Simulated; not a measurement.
# The series with 28 electrons, Ni to Hs⁸⁰⁺

An exercise on one series of results from a longer session: the logs are not shown, and one member is left open.

The numbers are computed with a radial shooting solver on a logarithmic mesh, Libxc functionals (scalar-relativistic Kohn-Sham, PBE, spin-polarised, spherical densities, point nucleus; open shells are filled with parallel spins first), except any that are marked as measured or tabulated.

**What is computed**

* electrons: 28
* ions: Ni, As⁵⁺, Sr¹⁰⁺, Tc¹⁵⁺, Cd²⁰⁺, I²⁵⁺, Ce³⁰⁺, Eu³⁵⁺, Er⁴⁰⁺, Ta⁴⁵⁺, Pt⁵⁰⁺, Bi⁵⁵⁺, Ra⁶⁰⁺, Np⁶⁵⁺, Cf⁷⁰⁺, Lr⁷⁵⁺, Hs⁸⁰⁺
* configuration: [Ar] 3d8 4s2

Outer shells as boxes (Hund's rule):

[Ar] 3d8 4s2
```
[Ar] core
3d [↑↓][↑↓][↑↓][↑ ][↑ ]
4s [↑↓]
```

The first run:

Settings of this run:

```text
Z 28
configuration [Ar] 3d8 4s2
relativity scalar-relativistic
functional pbe,pbe
spin polarised
nucleus point
c 137.035999084
```

Among the steps run: Ni; As⁵⁺; Sr¹⁰⁺; Tc¹⁵⁺; Cd²⁰⁺; I²⁵⁺; Ce³⁰⁺; Eu³⁵⁺; Er⁴⁰⁺; Ta⁴⁵⁺; Pt⁵⁰⁺; Bi⁵⁵⁺; Ra⁶⁰⁺; Np⁶⁵⁺; Cf⁷⁰⁺; Lr⁷⁵⁺; Hs⁸⁰⁺.

One table of the session follows, with a row left open; its other results are not shown here.

```
  ion  E (hartree)  ε(3p down) (eV)  ε(3d up) (eV)  ε(3d down) (eV)  ε(4s up) (eV)
   Ni  -1520.57349          -70.162         -9.767           -7.792         -5.810
 As⁵⁺  -2251.35955          -222.90        -132.00          -128.82        -77.767
Sr¹⁰⁺  -3139.38349          -463.43        -340.26          -335.97        -199.42
Tc¹⁵⁺  -4187.07988          -784.75        -627.42          -622.06        -367.55
Cd²⁰⁺  -5398.04513          -1186.1        -991.97          -985.55        -582.06
 I²⁵⁺  -6776.74493          -1668.0        -1433.4          -1426.0        -843.69
Ce³⁰⁺   -8328.5403          -2231.4        -1951.8          -1943.3        -1153.6
Eu³⁵⁺  -10059.7989          -2877.6        -2547.2          -2537.6        -1513.3
Er⁴⁰⁺  -11978.0670          -3608.2        -3219.9          -3209.3        -1924.9
Ta⁴⁵⁺  -14092.3077          -4425.0        -3970.2          -3958.6        -2390.5
Pt⁵⁰⁺  -16413.2293          -5330.2        -4798.7          -4786.1        -2913.1
Bi⁵⁵⁺            ?                ?              ?                ?              ?
Ra⁶⁰⁺  -21729.6052          -7414.9        -6692.2          -6677.4        -4144.4
Np⁶⁵⁺  -24760.3837          -8599.9        -7758.3          -7742.5        -4862.7
Cf⁷⁰⁺  -28070.8879          -9884.1        -8904.9          -8888.0        -5658.2
Lr⁷⁵⁺  -31693.4752         -11270.7       -10132.5         -10114.6        -6539.8
Hs⁸⁰⁺  -35671.9201         -12763.5       -11441.8         -11422.9        -7519.7
```

Q: Estimate the row for Bi⁵⁵⁺ from the others.

The run gave: E (hartree): -18953.7414; ε(3p down) (eV): -6326.0; ε(3d up) (eV): -5705.8; ε(3d down) (eV): -5692.2; ε(4s up) (eV): -3496.3. In the column «E (hartree)» it lies between Ra⁶⁰⁺ (-21729.6052) and Pt⁵⁰⁺ (-16413.2293).

**Reading.** From Ni to Hs⁸⁰⁺ the 4s down level deepens by a factor 1376 and shrinks by a factor 13.0. The order of these tabulated levels, which need not hold every outer shell, does not change along the series. The configuration is held, so it need not be the ground state of every ion.

Time and hardware: 17 timed runs behind this took 0.17 to 0.2 s of wall time each (median 0.19 s), on one thread (processor not recorded).
